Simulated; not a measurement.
# Ge7I: a trial structure relaxed, part 4 of 4

Where does this trial cell of Ge7I go when cell and atoms are let free?

DFT PBE, scalar-relativistic, plane waves, PAW. The steps go on from the part before.

## (5) Variant: ecutwfc 250 eV, lower_state_search off

input.yaml reads:

```yaml
crystal:
  lattice:
    - [6.4049978401, 0.0, 0.0]
    - [-3.2024989201, 5.5468908407, 0.0]
    - [0.0, 0.0, 4.9876639244]
  atoms:
    - { symbol: Ge, position: [0.4837205365, -0.0325589271, 0.0] }
    - { symbol: Ge, position: [0.4837205365, 0.5162794635, 0.0] }
    - { symbol: Ge, position: [1.0325589271, 0.5162794635, 0.0] }
    - { symbol: Ge, position: [0.3856771407, 0.1928385703, 0.5] }
    - { symbol: Ge, position: [0.8071614297, 0.1928385703, 0.5] }
    - { symbol: Ge, position: [0.8071614297, 0.6143228593, 0.5] }
    - { symbol: Ge, position: [0.3333333333, 0.6666666667, 0.5] }
    - { symbol: I, position: [0.0, 0.0, 0.0] }
basis:
  ecutwfc: "250 eV"
kpoints:
  mp_grid: { grid: [6, 6, 8] }
hamiltonian:
  xc: pbe
scf:
  occupations: { method: gaussian, width: 0.1 }
  lower_state_search: "off"
output:
  forces: true
  eigenvalues: true
  stress: true
```

Launch:

```console
> dft run input.yaml --threads 1 --pin off --max-ram 2560MiB --backend cpu --events-out ev --progress --plain --runs-dir out
```

Log, shortened:

```text
Warning: basis.ecutwfc = 250 eV is below the records' recommended 420 eV, and the density's cutoff is lower with it unless basis.ecutrho_ratio is high enough to keep the records' density cutoff: compare with a run at a higher cutoff
Warning: RAYON_NUM_THREADS=1 ignored (pool sized by the plan → 1); use --threads N
[...]
Pseudopotentials: kind: paw
Pseudopotential: Ge, paw, valence charge 14, recommended cutoff 420 eV (normal), Ge.paw
Pseudopotential: I, paw, valence charge 17, recommended cutoff 420 eV (normal), I.paw
Functional definition: PBE
[...]
  atom   2  Ge    -0.00563780     0.00325499     0.00000000
  atom   3  Ge     0.00563780     0.00325499     0.00000000
  atom   4  Ge    -0.01261087    -0.00728089     0.00000000
  atom   5  Ge     0.01261087    -0.00728089    -0.00000000
  atom   6  Ge    -0.00000000     0.01456178    -0.00000000
  atom   7  Ge    -0.00000000    -0.00000000    -0.00000000
  atom   8  I      0.00000000    -0.00000000    -0.00000000
[...]
--- Stress (GPa, compression-positive) ---
        0.269968      -0.000000       0.000000
       -0.000000       0.269968       0.000000
        0.000000       0.000000      -0.069405
  P = ⅓ Tr σ = 0.1568 GPa (1.568 kbar)
--- Band table (eV; the first three rows and the last of 35) ---
[...]
```

Wall time 13 s (1 thread of Intel Xeon Platinum 8488C (Sapphire Rapids), shared host); peak memory 0.48 GiB.

```tsv
run	ending	energy change	pressure (GPa)	gap (eV)	force (eV/Å)	cycles	time
step 4	converged	0	0.0	0.00	0.00	-	9.3 min
variant	converged	+1.19 eV/atom	0.2	0.00	0.01	9	13 s
```

Changing the cutoff and search for lower states moves the energy by +1.19 eV/atom. The log warns that the cutoff is under what these potentials recommend, so the shift holds truncation error.

## (6) Relaxing again on a mesh for the new cell

input.yaml reads:

```yaml
crystal:
  lattice:
    - [6.4049978401, 0.0, 0.0]
    - [-3.2024989201, 5.5468908407, 0.0]
    - [0.0, 0.0, 4.9876639244]
  atoms:
    - { symbol: Ge, position: [0.4837205365, -0.0325589271, 0.0] }
    - { symbol: Ge, position: [0.4837205365, 0.5162794635, 0.0] }
    - { symbol: Ge, position: [1.0325589271, 0.5162794635, 0.0] }
    - { symbol: Ge, position: [0.3856771407, 0.1928385703, 0.5] }
    - { symbol: Ge, position: [0.8071614297, 0.1928385703, 0.5] }
    - { symbol: Ge, position: [0.8071614297, 0.6143228593, 0.5] }
    - { symbol: Ge, position: [0.3333333333, 0.6666666667, 0.5] }
    - { symbol: I, position: [0.0, 0.0, 0.0] }
basis:
  ecutwfc: 420
kpoints:
  mp_grid: { grid: [9, 9, 8] }
hamiltonian:
  xc: pbe
scf:
  occupations: { method: gaussian, width: 0.1 }
output:
  forces: true
  stress: true
  eigenvalues: true
relax:
  adjacent_minimum: "off"
  f_tol: 0.01
  max_steps: 80
  cell: { stress_tol: 0.05 }
```

Launch:

```console
> dft run input.yaml --threads 1 --pin off --max-ram 2560MiB --backend cpu --events-out ev --progress --plain --runs-dir out
```

Log:

```text
Warning: RAYON_NUM_THREADS=1 ignored (pool sized by the plan → 1); use --threads N
[... 9 set-up lines as earlier in the session ...]
Crystal: 8 atoms, lattice volume = 177.201 Å³
Basis set: ecut = 420 eV, 3461 PW (Γ), exchange–correlation on 90×90×72 points (8 copies of the dense FFT grid, shifted against one another)
Bands: 69, of which v1, the nominal top of the filled ones, is band 58 counted from 1 (57 counted from 0)
[... 1 set-up line as earlier in the session ...]
Space group: P-6m2 (ITA 187), of the structure as read, at distance tolerance 5.6e-5 Å
k-points: 60 of 648 (time reversal used)
[... 8 set-up lines as earlier in the session ...]
SCF iter   1: F=—  HF=-37574.324654 eV  |F-HF|=—  |Δ(HF+E_count)|=         —  Δρ=2.14e-3  dr2=1.25e-2  ethr=1.77e-3  ⟨swp⟩=7.0  Hψ=15610  notcnv=0
preconditioner: auto → Kerker (q_TF=auto, 2.539 Å⁻¹)  [metal: Δε(μ)=0.012 eV  Ē_g=20.865 eV  σ=0.100 eV  W_gap=0.07  n_scr=46 (ndim 8)  ℏωp=28.6 eV  f_vac=0.000  D(μ)=3.33/eV (n_scr^D=20)]
SCF iter   2: F=—  HF=-37574.321045 eV  |F-HF|=—  |Δ(HF+E_count)|=   3.61e-3  Δρ=1.43e-3  dr2=5.59e-3  ethr=1.09e-5  ⟨swp⟩=2.0  Hψ=7166  notcnv=0  defer=1
SCF iter   3: F=—  HF=-37574.321215 eV  |F-HF|=—  |Δ(HF+E_count)|=   1.70e-4  Δρ=7.09e-4  dr2=7.88e-4  ethr=4.86e-6  ⟨swp⟩=2.0  Hψ=7044  notcnv=0  defer=1
SCF iter   4: F=—  HF=-37574.320474 eV  |F-HF|=—  |Δ(HF+E_count)|=   7.41e-4  Δρ=2.96e-4  dr2=1.16e-4  ethr=6.85e-7  ⟨swp⟩=2.0  Hψ=7045  notcnv=0  defer=1
SCF iter   5: F=—  HF=-37574.320423 eV  |F-HF|=—  |Δ(HF+E_count)|=   5.10e-5  Δρ=7.54e-5  dr2=1.61e-5  ethr=1.01e-7  ⟨swp⟩=2.0  Hψ=7345  notcnv=0  defer=1
SCF iter   6: F=—  HF=-37574.320462 eV  |F-HF|=—  |Δ(HF+E_count)|=   3.94e-5  Δρ=5.45e-5  dr2=3.75e-6  ethr=1.40e-8  ⟨swp⟩=2.0  Hψ=7319  notcnv=0  defer=1
SCF iter   7: F=—  HF=-37574.320460 eV  |F-HF|=—  |Δ(HF+E_count)|=   2.38e-6  Δρ=1.82e-5  dr2=4.80e-7  ethr=3.26e-9  ⟨swp⟩=2.0  Hψ=7017  notcnv=0  defer=1
SCF iter   8: F=-37574.320460 eV  HF=-37574.320460 eV  |F-HF|=7.70e-8  |Δ(HF+E_count)|=   1.17e-7  Δρ=4.70e-6  dr2=3.09e-8  ethr=8.70e-11  ⟨swp⟩=8.9  Hψ=18105  notcnv=0
SCF 1 converged in 8 iterations: F = -37574.320460 eV  dr2 = 3.09e-8
relax step   1: F+E_penalty+E_count = -37574.32045978 eV  Δ(F+E_penalty+E_count) = +0.000e0 eV  max|allowed force component| = 3.132e-2 eV/Å  Δτ_max = 0.0000 Å  P = +0.146 GPa  Ω = 177.201 Å³  (8 SCF iters, dr2 threshold 1.00e-7 eV, accepted)
Crystal: 8 atoms, lattice volume = 178.062 Å³
Basis set: ecut = 420 eV, 3485 PW (Γ), exchange–correlation on 90×90×72 points (8 copies of the dense FFT grid, shifted against one another)
[... 2 set-up lines as earlier in the session ...]
iter 1 solved again at ethr=8.52e-7 eV; its pass at ethr=3.10e-3 eV (dr2=9.79e-4 eV) is discarded
SCF iter   1: F=—  HF=-37574.321119 eV  |F-HF|=—  |Δ(HF+E_count)|=         —  Δρ=3.86e-4  dr2=1.04e-3  ethr=8.52e-7  ⟨swp⟩=2.0  Hψ=17942  notcnv=0
preconditioner: auto → Kerker (q_TF=auto, 2.537 Å⁻¹)  [metal: Δε(μ)=0.016 eV  Ē_g=20.849 eV  σ=0.100 eV  W_gap=0.09  n_scr=46 (ndim 8)  ℏωp=28.5 eV  f_vac=0.000  D(μ)=3.23/eV (n_scr^D=20)]
SCF iter   2: F=—  HF=-37574.320974 eV  |F-HF|=—  |Δ(HF+E_count)|=   1.45e-4  Δρ=2.20e-4  dr2=3.75e-4  ethr=8.52e-7  ⟨swp⟩=1.0  Hψ=4140  notcnv=0
SCF iter   3: F=—  HF=-37574.320893 eV  |F-HF|=—  |Δ(HF+E_count)|=   8.10e-5  Δρ=5.91e-5  dr2=8.40e-6  ethr=3.26e-7  ⟨swp⟩=2.0  Hψ=4690  notcnv=0
SCF iter   4: F=—  HF=-37574.320940 eV  |F-HF|=—  |Δ(HF+E_count)|=   4.72e-5  Δρ=3.04e-5  dr2=2.41e-6  ethr=7.30e-9  ⟨swp⟩=2.0  Hψ=7277  notcnv=0
SCF iter   5: F=—  HF=-37574.320940 eV  |F-HF|=—  |Δ(HF+E_count)|=   1.21e-7  Δρ=1.10e-5  dr2=4.18e-7  ethr=2.10e-9  ⟨swp⟩=2.3  Hψ=7087  notcnv=0
SCF iter   6: F=-37574.320940 eV  HF=-37574.320940 eV  |F-HF|=1.70e-8  |Δ(HF+E_count)|=   5.34e-8  Δρ=2.56e-6  dr2=3.20e-8  ethr=5.96e-11  ⟨swp⟩=4.0  Hψ=20499  notcnv=0
SCF 2 converged in 6 iterations: F = -37574.320940 eV  dr2 = 3.20e-8
relax step   2: F+E_penalty+E_count = -37574.32093995 eV  Δ(F+E_penalty+E_count) = -4.802e-4 eV  max|allowed force component| = 6.313e-3 eV/Å  Δτ_max = 0.0058 Å  P = -0.041 GPa  Ω = 178.062 Å³  energy of the carried Pulay correction = -1.470e-4 eV  (6 SCF iters, dr2 threshold 6.85e-8 eV, accepted)
[... 1 set-up line as earlier in the session ...]
iter 1 solved again at ethr=9.92e-8 eV; its pass at ethr=3.10e-3 eV (dr2=1.14e-4 eV) is discarded
SCF iter   1: F=—  HF=-37574.319670 eV  |F-HF|=—  |Δ(HF+E_count)|=         —  Δρ=3.27e-4  dr2=3.96e-6  ethr=9.92e-8  ⟨swp⟩=3.1  Hψ=27124  notcnv=0
preconditioner: auto → Kerker (q_TF=auto, 2.537 Å⁻¹)  [metal: Δε(μ)=0.012 eV  Ē_g=20.850 eV  σ=0.100 eV  W_gap=0.07  n_scr=46 (ndim 8)  ℏωp=28.5 eV  f_vac=0.000  D(μ)=3.25/eV (n_scr^D=20)]
SCF iter   2: F=—  HF=-37574.320732 eV  |F-HF|=—  |Δ(HF+E_count)|=   1.06e-3  Δρ=1.66e-4  dr2=1.02e-6  ethr=3.45e-9  ⟨swp⟩=1.8  Hψ=4249  notcnv=0
SCF iter   3: F=—  HF=-37574.321083 eV  |F-HF|=—  |Δ(HF+E_count)|=   3.51e-4  Δρ=1.70e-6  dr2=4.76e-9  ethr=8.91e-10  ⟨swp⟩=1.8  Hψ=4338  notcnv=0
SCF iter   4: F=—  HF=-37574.321083 eV  |F-HF|=—  |Δ(HF+E_count)|=   2.04e-8  Δρ=7.23e-7  dr2=2.10e-9  ethr=4.14e-12  ⟨swp⟩=2.0  Hψ=7284  notcnv=0
SCF iter   5: F=—  HF=-37574.321083 eV  |F-HF|=—  |Δ(HF+E_count)|=  3.64e-11  Δρ=3.14e-7  dr2=4.69e-10  ethr=1.83e-12  ⟨swp⟩=2.9  Hψ=7323  notcnv=0
SCF iter   6: F=-37574.321083 eV  HF=-37574.321083 eV  |F-HF|=1.46e-11  |Δ(HF+E_count)|=  5.09e-11  Δρ=8.22e-8  dr2=2.74e-11  ethr=1.00e-12  ⟨swp⟩=4.1  Hψ=16343  notcnv=0
SCF 3 converged in 6 iterations: F = -37574.321083 eV  dr2 = 2.74e-11
relax step   3: F+E_penalty+E_count = -37574.32108309 eV  Δ(F+E_penalty+E_count) = -1.431e-4 eV  max|allowed force component| = 6.322e-3 eV/Å  Δτ_max = 0.0000 Å  P = -0.041 GPa  Ω = 178.062 Å³  stress off target by 4.84e-2 GPa  SCF on the basis re-selected at this cell (its energy is not comparable with the rows above)  (6 SCF iters)
basis re-selected at this cell: Δ(F+E_penalty+E_count) = -1.431e-4 eV, ΔP = -0.000 GPa vs the last step (what re-selecting the basis moved, of the pressure what is left beyond the Pulay correction that the steps carried, after the strain that the cell walked since its last selection, with what the two solves' SCF thresholds leave and, on support functions, any second-order correction that the steps lacked; it is no measure of the basis error at this ecutwfc). This SCF's stress stands 4.84e-2 GPa from its target on what of the cell is left free (relax.cell.stress_tol is 5.00e-2 GPa) and its largest allowed force component is 6.32e-3 eV/Å (relax.f_tol is 1.00e-2 eV/Å): within both
SCF converged after 6 iterations
Free energy (F): -37574.321083 eV
Harris-Foulkes:  -37574.321083 eV  (|F-HF|=1.46e-11)
Internal energy: -37574.304826 eV  (E = F + TS)
E sigma→0 (E₀):  -37574.312955 eV
Entropy (-TS):   -0.016257 eV (-2.032 meV/atom)
Fermi energy:    9.767788 eV
--- Per-component energies (eV) ---
  E_band       = -1258.695527
  E_kinetic    = 954.888266
  E_local      = -17367.464434  (includes V_loc(G=0)·N_el)
  E_nonlocal   = 2808.225740
  E_hartree    = 7734.418290
  E_xc         = -654.787701
  E_vxc        = -576.575469  (∫ρ·V_xc dr)
  E_paw        = -18922.322261  (= ΣΔE_a)
  E_vpaw       = -2546.608697  (= ΣTr[D̂ρ^β])
  E_aug_tail   = 0.002173  (compensation charges beyond the density's cutoff)
  E_ewald      = -12127.264899
  E_smearing   = -0.016257  (= −TS)
  E_closure    = -0.000000  (closes the sum)
  Σ components = -37574.321083   (vs F -37574.321083, Δ=0.00e0)
--- Forces (eV/Å), atoms counted from 1 ---
  atom   1  Ge    -0.00000000     0.00080812     0.00000000
  atom   2  Ge     0.00069986    -0.00040406     0.00000000
  atom   3  Ge    -0.00069986    -0.00040406     0.00000000
  atom   4  Ge     0.00547514     0.00316108     0.00000000
  atom   5  Ge    -0.00547514     0.00316108     0.00000000
  atom   6  Ge     0.00000000    -0.00632215    -0.00000000
  atom   7  Ge     0.00000000    -0.00000000    -0.00000000
  atom   8  I     -0.00000000     0.00000000     0.00000000
  max |Σ_I F_I| component: 2.40e-17 eV/Å
--- Stress (GPa, compression-positive) ---
       -0.037885       0.000000       0.000000
        0.000000      -0.037885       0.000000
        0.000000       0.000000      -0.048395
  P = ⅓ Tr σ = -0.0414 GPa (-0.414 kbar)
--- Band table (eV; the first three rows and the last of 60) ---
  k-point 0: bands = ["-36.4454", "-36.4454", "-36.4133", "-36.4133", "-36.4018", "-15.0411", "-15.0361", "-15.0361", "-15.0342", "-15.0342", "-15.0113", "-15.0113", "-14.9964", "-14.9842", "-14.9817", "-14.9817", "-14.9812", "-14.9812", "-14.9802", "-14.9777", "-14.9529", "-14.9482", "-14.9482", "-14.9384", "-14.9362", "-14.9362", "-14.9266", "-14.9266", "-14.9132", "-14.9079", "-14.8945", "-14.8945", "-14.8794", "-14.8794", "-14.8782", "-14.8647", "-14.8647", "-14.8237", "-14.8237", "-14.7988", "-4.4534", "-1.6040", "1.0167", "1.5130", "1.5130", "2.7851", "2.7851", "3.1993", "4.5047", "6.1089", "6.1089", "7.1571", "7.2333", "7.8602", "8.0534", "8.0534", "8.9331", "8.9331", "9.7346", "10.7849", "10.7849", "11.1702", "11.1702", "11.8077", "13.5956", "13.5956", "15.2560", "15.2560", "15.3794"]
  k-point 1: bands = ["-36.4454", "-36.4454", "-36.4133", "-36.4133", "-36.4019", "-15.0414", "-15.0366", "-15.0366", "-15.0333", "-15.0333", "-15.0115", "-15.0115", "-15.0006", "-14.9837", "-14.9833", "-14.9833", "-14.9794", "-14.9794", "-14.9788", "-14.9749", "-14.9513", "-14.9494", "-14.9494", "-14.9387", "-14.9361", "-14.9361", "-14.9256", "-14.9256", "-14.9145", "-14.9066", "-14.8957", "-14.8957", "-14.8794", "-14.8790", "-14.8790", "-14.8646", "-14.8646", "-14.8234", "-14.8234", "-14.7988", "-4.4212", "-1.5660", "0.9324", "1.5958", "1.5958", "2.7061", "2.8413", "2.8413", "5.0718", "5.6998", "5.6998", "6.5526", "7.2306", "7.5133", "7.5133", "8.2605", "9.5851", "9.5851", "10.5124", "10.7985", "10.7985", "11.7802", "11.7802", "11.8968", "13.5680", "13.5680", "15.3015", "15.3015", "15.4580"]
  k-point 2: bands = ["-36.4454", "-36.4454", "-36.4133", "-36.4133", "-36.4018", "-15.0422", "-15.0368", "-15.0368", "-15.0316", "-15.0316", "-15.0126", "-15.0126", "-15.0083", "-14.9851", "-14.9851", "-14.9825", "-14.9769", "-14.9769", "-14.9753", "-14.9711", "-14.9505", "-14.9505", "-14.9474", "-14.9394", "-14.9358", "-14.9358", "-14.9252", "-14.9252", "-14.9163", "-14.9049", "-14.8976", "-14.8976", "-14.8822", "-14.8783", "-14.8783", "-14.8645", "-14.8645", "-14.8229", "-14.8229", "-14.7988", "-4.3394", "-1.4601", "0.6108", "1.8399", "1.8399", "2.2823", "2.9744", "2.9744", "4.9351", "4.9351", "5.0588", "6.3001", "6.6966", "6.6966", "7.3619", "9.3841", "10.3627", "10.3627", "11.4244", "11.4244", "11.8737", "12.1603", "12.7320", "12.7320", "13.5815", "13.5815", "14.7712", "15.1863", "15.2218"]
  k-point 59: bands = ["-36.4454", "-36.4454", "-36.4133", "-36.4133", "-36.4018", "-15.0403", "-15.0352", "-15.0337", "-15.0291", "-15.0267", "-15.0104", "-15.0099", "-15.0052", "-14.9854", "-14.9845", "-14.9810", "-14.9798", "-14.9767", "-14.9750", "-14.9634", "-14.9495", "-14.9477", "-14.9443", "-14.9412", "-14.9336", "-14.9334", "-14.9320", "-14.9290", "-14.9140", "-14.9073", "-14.9058", "-14.8964", "-14.8885", "-14.8788", "-14.8787", "-14.8663", "-14.8651", "-14.8271", "-14.8251", "-14.8035", "-4.0938", "-0.4863", "-0.2241", "0.5480", "0.8641", "1.3648", "2.7331", "3.5679", "5.4105", "5.9475", "6.2488", "7.4144", "8.3142", "8.4056", "8.6468", "8.9824", "9.3185", "9.8981", "10.3663", "10.8839", "11.0134", "11.3265", "11.4116", "12.3712", "12.8535", "12.8598", "12.9411", "13.7052", "13.8311"]
--- Relaxed structure (2 steps of the walk, 2 accepted, 1 SCFs on fresh bases) ---
  F+E_penalty+E_count = -37574.32108309 eV   max|allowed force component| = 6.322e-3 eV/Å   (the final SCF, on the basis selected at the relaxed cell)
  cell:  # Å, volume = 178.0619 Å³
    - [6.416567769253574, 2.891987337643666e-11, -3.6090331657719033e-19]
    - [-3.208283884651832, 5.556910693263581, 1.804516582900046e-19]
    - [-2.810406025464101e-19, 6.84083417319073e-34, 4.993842586417979]
  atoms:
    - { symbol: Ge, position: [0.4838074630280136, -0.0323850739439729, 1.609957062886205e-32] }
    - { symbol: Ge, position: [0.4838074630280136, 0.5161925369719865, -3.0983076815548e-21] }
    - { symbol: Ge, position: [1.0323850739439728, 0.5161925369719864, 3.0983076815387545e-21] }
    - { symbol: Ge, position: [0.38672827304821, 0.193364136524105, 0.5] }
    - { symbol: Ge, position: [0.8066358634758951, 0.19336413652410503, 0.5] }
    - { symbol: Ge, position: [0.8066358634758951, 0.6132717269517902, 0.5] }
    - { symbol: Ge, position: [0.33333333333333337, 0.6666666666666669, 0.5] }
    - { symbol: I, position: [7.521501105500808e-18, -9.251858536388878e-18, -8.849011326317633e-36] }
```

Wall time 2.5 min (1 thread of Intel Xeon Platinum 8488C (Sapphire Rapids), shared host); peak memory 0.81 GiB.

The steps of the relaxation:

```csv
step,energy from step 1 (eV/cell),largest force component (eV/Å),pressure (GPa),volume (Å³)
1,0.0000,0.0313,0.15,177.20
2,-0.0005,0.0063,-0.04,178.06
3,-0.0006,0.0063,-0.04,178.06
```

Step 1 is the start. Step 3 repeats the geometry before it on a plane-wave basis chosen anew for that cell, so its energy need not be comparable with the rows above.

|  | before | after | change |
| --- | --- | --- | --- |
| a (Å) | 6.405 | 6.417 | +0.2 % |
| b (Å) | 6.405 | 6.417 | +0.2 % |
| c (Å) | 4.988 | 4.994 | +0.1 % |
| volume (Å³/atom) | 22.15 | 22.26 | +0.5 % |
| shortest distance (Å) | 2.700 | 2.694 | -0.2 % |
| space group (0.01 Å) | P-6m2 | P-6m2 | same |

The run keeps the 12 symmetry operations of the start, so it could not have lowered the symmetry.

## (7) Changing settings: dr2_threshold 1.0e-05

input.yaml reads:

```yaml
crystal:
  lattice:
    - [6.4165677693, 0.0, 0.0]
    - [-3.2082838847, 5.5569106933, 0.0]
    - [0.0, 0.0, 4.9938425864]
  atoms:
    - { symbol: Ge, position: [0.483807463, -0.0323850739, 0.0] }
    - { symbol: Ge, position: [0.483807463, 0.516192537, 0.0] }
    - { symbol: Ge, position: [1.0323850739, 0.516192537, 0.0] }
    - { symbol: Ge, position: [0.386728273, 0.1933641365, 0.5] }
    - { symbol: Ge, position: [0.8066358635, 0.1933641365, 0.5] }
    - { symbol: Ge, position: [0.8066358635, 0.613271727, 0.5] }
    - { symbol: Ge, position: [0.3333333333, 0.6666666667, 0.5] }
    - { symbol: I, position: [0.0, 0.0, 0.0] }
basis:
  ecutwfc: 420
kpoints:
  mp_grid: { grid: [9, 9, 8] }
hamiltonian:
  xc: pbe
scf:
  occupations: { method: gaussian, width: 0.1 }
  convergence: { dr2_threshold: 1.0e-05 }
output:
  forces: true
  eigenvalues: true
  stress: true
```

Launch:

```console
> dft run input.yaml --threads 1 --pin off --max-ram 2560MiB --backend cpu --events-out ev --progress --plain --runs-dir out
```

Log, shortened:

```text
Warning: scf.convergence.dr2_threshold = 1e-5 eV is looser than this run's default, which is 1e-7 eV or tighter. The error in the forces grows as the threshold's square root, so leave the key out unless less accurate forces are enough
Warning: output.stress: scf.convergence.dr2_threshold = 1e-5 eV is looser than the 8e-10 eV advised for a printed stress (1e-10 eV for each atom of the cell: 8). What an SCF threshold leaves in a stress goes as its square root, and in the free energy as the threshold itself, and one [...]
Warning: RAYON_NUM_THREADS=1 ignored (pool sized by the plan → 1); use --threads N
[...]
[... 1 set-up line as earlier in the session ...]
[...]
Fermi energy:    9.767738 eV
[...]
--- Forces (eV/Å), atoms counted from 1 ---
  atom   1  Ge    -0.00000000     0.00074588     0.00000000
  atom   2  Ge     0.00064596    -0.00037294     0.00000000
  atom   3  Ge    -0.00064596    -0.00037294     0.00000000
  atom   4  Ge     0.00545917     0.00315185     0.00000000
  atom   5  Ge    -0.00545917     0.00315185     0.00000000
  atom   6  Ge     0.00000000    -0.00630370     0.00000000
  atom   7  Ge    -0.00000000    -0.00000000     0.00000000
  atom   8  I      0.00000000     0.00000000     0.00000000
[...]
--- Stress (GPa, compression-positive) ---
       -0.037472      -0.000000       0.000000
        0.000000      -0.037472       0.000000
        0.000000       0.000000      -0.049332
  P = ⅓ Tr σ = -0.0414 GPa (-0.414 kbar)
--- Band table (eV; the first three rows and the last of 60) ---
[...]
```

It took 37 s on 1 thread of Intel Xeon Platinum 8488C (Sapphire Rapids), shared host; peak memory 0.81 GiB.

```tsv
run	ending	energy change	pressure (GPa)	gap (eV)	force (eV/Å)	cycles	time
step 6	converged	0	0.0	0.00	0.01	-	2.5 min
variant	converged	0.0 meV/atom	0.0	0.00	0.01	6	37 s
```

The changed convergence setting doesn't alter the result here (within 0.5 meV/atom).

## (8) Summary of results

What follows sums up all 4 parts. Changes of volume or cell count from the first structure of part 1.

| quantity | value |
| --- | --- |
| symmetry at the end (tolerance 0.05 Å) | space group P-6m2 (No. 187) |
| conventional cell | a = 6.417 Å, b = 6.417 Å, c = 4.994 Å, α = 90.00°, β = 90.00°, γ = 120.00° |
| volume | 22.26 Å³/atom |
| energy over the elements | +0.43 eV/atom |
| gap on the mesh | none (metal) |

What this shows: The space group P-6m2 (No. 187) is kept, and the volume per atom shrinks by 19.0 % from the first guess. The formation energy is positive, so the separate elements lie lower. No finished test with a distortion of lower symmetry is shown, so the end may be a saddle point. The runs treat I without spin-orbit coupling. The final runs have no spin polarisation, so no magnetic state was tried and one may lie lower.
